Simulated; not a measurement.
# GaN: Sb on a Ga site, part 3 of 4

Aim: put Sb on a Ga site into a supercell of GaN (P6_3mc host), relax it, and see where its spin, its levels and any extra charge sit.

DFT PBE, scalar-relativistic, plane waves, PAW. The steps go on from the part before.

### 5 Energy-resolved densities of the defect cell

The COD entry's cell or inner coordinates are ideal or old and differ from later refinements, so a difference from it is no clean test against experiment.

input.yaml

```yaml
crystal:
  lattice:
    - [-4.77, 2.753961, 5.166]
    - [4.77, -2.753961, 5.166]
    - [4.77, 8.261882, -5.166]
  atoms:
    - { symbol: Sb, position: [0.842791062, 0.1740115467, 0.0001304785] }
    - { symbol: Ga, position: [0.3113067254, 0.6448122762, 0.0001228853] }
    - { symbol: Ga, position: [0.1671557214, 0.0025996361, 0.1717525877] }
    - { symbol: Ga, position: [0.6693197385, 0.4978896573, 0.1689689416] }
    - { symbol: Ga, position: [0.5026594535, 0.83656103, 0.3383184917] }
    - { symbol: Ga, position: [-0.0005153065, 0.3306483219, 0.3355858844] }
    - { symbol: Ga, position: [0.8321509015, 0.6641413221, 0.4994469454] }
    - { symbol: Ga, position: [0.3328159941, 0.1647940941, 0.500783147] }
    - { symbol: Ga, position: [0.1644614694, 0.4983627621, 0.6619256416] }
    - { symbol: Ga, position: [0.6640198812, -0.0048168932, 0.6646542199] }
    - { symbol: Ga, position: [0.5004640222, 0.3290313515, 0.8312694355] }
    - { symbol: Ga, position: [-0.0044972306, 0.8309749395, 0.8284680287] }
    - { symbol: Ga, position: [0.4015827942, 0.0697779891, 0.0001131658] }
    - { symbol: Ga, position: [0.9216833479, 0.5969638701, 0.0001121158] }
    - { symbol: Ga, position: [0.7353069481, 0.9024156586, 0.166761207] }
    - { symbol: Ga, position: [0.2640569547, 0.426010207, 0.1720536253] }
    - { symbol: Ga, position: [0.0824477556, 0.7465275941, 0.3328830297] }
    - { symbol: Ga, position: [0.5830665293, 0.2496030248, 0.3349699631] }
    - { symbol: Ga, position: [0.4158903224, 0.5808980965, 0.4999749511] }
    - { symbol: Ga, position: [0.9160436874, 0.081045525, 0.5002604626] }
    - { symbol: Ga, position: [0.7496665712, 0.4137459811, 0.6673387294] }
    - { symbol: Ga, position: [0.2482204898, 0.9147669942, 0.6652685098] }
    - { symbol: Ga, position: [0.0921223234, 0.2540787089, 0.8281787566] }
    - { symbol: Ga, position: [0.5686651356, 0.7357817712, 0.8334683108] }
    - { symbol: "N", position: [0.0966385514, 0.4289369488, 0.0001212899] }
    - { symbol: "N", position: [0.5101056813, 0.8443359388, 0.0001139233] }
    - { symbol: "N", position: [0.3528217027, 0.1906170441, 0.1705468098] }
    - { symbol: "N", position: [0.8560034959, 0.6821684342, 0.1653778149] }
    - { symbol: "N", position: [0.6873230402, 0.0234814404, 0.3366841809] }
    - { symbol: "N", position: [0.1868568492, 0.5176460168, 0.3326179459] }
    - { symbol: "N", position: [0.0197953305, 0.852393108, 0.4988037609] }
    - { symbol: "N", position: [0.52109678, 0.3536975741, 0.5014272715] }
    - { symbol: "N", position: [0.3507439364, 0.6869294399, 0.6635525716] }
    - { symbol: "N", position: [0.8543606543, 0.1851441487, 0.6676177056] }
    - { symbol: "N", position: [0.690733857, 0.5169059164, 0.8348439658] }
    - { symbol: "N", position: [0.1823806073, 0.0201922739, 0.8296835932] }
    - { symbol: "N", position: [0.5847893971, 0.2639067943, 0.0001230142] }
    - { symbol: "N", position: [0.1031538437, 0.7916026838, 0.0001031629] }
    - { symbol: "N", position: [0.929962938, 0.0919758867, 0.1743677372] }
    - { symbol: "N", position: [0.4567143355, 0.6144990859, 0.1773249687] }
    - { symbol: "N", position: [0.2714464267, 0.9358499357, 0.3349699608] }
    - { symbol: "N", position: [0.7729276252, 0.4353395587, 0.3345056766] }
    - { symbol: "N", position: [0.6051747732, 0.7684279719, 0.5010519483] }
    - { symbol: "N", position: [0.1042524878, 0.2674986622, 0.4991900121] }
    - { symbol: "N", position: [0.9365817573, 0.6009885738, 0.6652612145] }
    - { symbol: "N", position: [0.4385466083, 0.1009646743, 0.6657330512] }
    - { symbol: "N", position: [0.2795156398, 0.4373111922, 0.8229239187] }
    - { symbol: "N", position: [0.7557107705, 0.9177329398, 0.8258690381] }
magnetization:
  spin_polarized: true
basis:
  ecutwfc: 420
  fft_grid_basis: typed
kpoints:
  mp_grid: { grid: [2, 2, 2] }
hamiltonian:
  xc: pbe
  pseudopotentials: { kind: paw }
scf:
  occupations: { method: gaussian, width: 0.05 }
  n_extra_bands: 18
output:
  forces: true
  stress: false
  eigenvalues: true
  bader: false
  write_density: false
  volumetric_format: npy
  populations: true
  band_densities:
    - { e_range: [-1.15, -0.54] }
    - { e_range: [0.54, 1.15] }
    - { e_range: [-0.91, -0.52] }
  dos:
    e_range: [-30, 8]
    de: 0.02
    method: { smearing: { sigma: 0.03, scheme: gaussian } }
    projected: { site_lists: { Ga: [Ga], "N": ["N"], Sb: [Sb] } }
checkpoint:
  read: start.run
  write: ck
  compress: false
  write_wavefunctions: false
  write_every: 100000
```

On the command line:

```sh
> dft run input.yaml --threads 8 --pin off --max-ram 16384MiB --backend cpu --events-out ev --progress --plain --runs-dir out
```

Output (excerpt; [...] marks lines left out):

```text
Warning: checkpoint.read: spin seed differs: saved 22812ba73f60…, current 083a080d8c0e…; the loaded state replaces the seed-built initial guess (but the starting_ns of a DFT+U solve that opens without the state's occupation matrices), so the run may converge into the producing seed's [...]
Warning: RAYON_NUM_THREADS=8 ignored (pool sized by the plan → 8); use --threads N
scf.n_extra_bands = 18 over 217 filled bands (N_el = 434.0): the run solves 235 bands
[...]
Pseudopotentials: kind: paw
Pseudopotential: Sb, paw, valence charge 15, recommended cutoff 420 eV (normal), Sb.paw
[...]
    40      N      5.7390     0.0000
    41      N      5.7433     0.0000
    42      N      5.7415     0.0000
    43      N      5.7415     0.0000
    44      N      5.7390     0.0000
    45      N      5.7433     0.0000
    46      N      5.7526     0.0000
    47      N      5.7775    -0.0000
  spilling = 0.002194 (of n_electrons = 434.000000)
--- Band densities, each state counted as filled ---
  window                                       electrons  max residual (eV)  cut levels
  e_range: [-1.15, -0.54]            1.000000 + 1.000000             2.2e-6           0
  e_range: [0.54, 1.15]              0.250000 + 0.250000             6.4e-7           0
  e_range: [-0.91, -0.52]            1.000000 + 1.000000             2.2e-6           0
```

It took 69 s on 8 threads of Intel Xeon Platinum 8259CL at 2.50GHz (Skylake/Cascade Lake), shared host; peak memory 6.7 GiB.

A state near the Fermi level.

The state is localised: about 75 % lies on the atoms within 3.2 Å of the site, which are 20 % of all atoms; mostly on one N atom 2.7 Å from the site (35 %), the Sb atom at the site (15 %) and three N atoms 2.1 Å from the site (25 % together).
Its character is N 2p (65 %) and Sb 5s (15 %).
The window holds 2 spin-orbitals, filled.
The perfect supercell's gap is 2.0 eV at this level.

(Continued in part 4 of 4.)
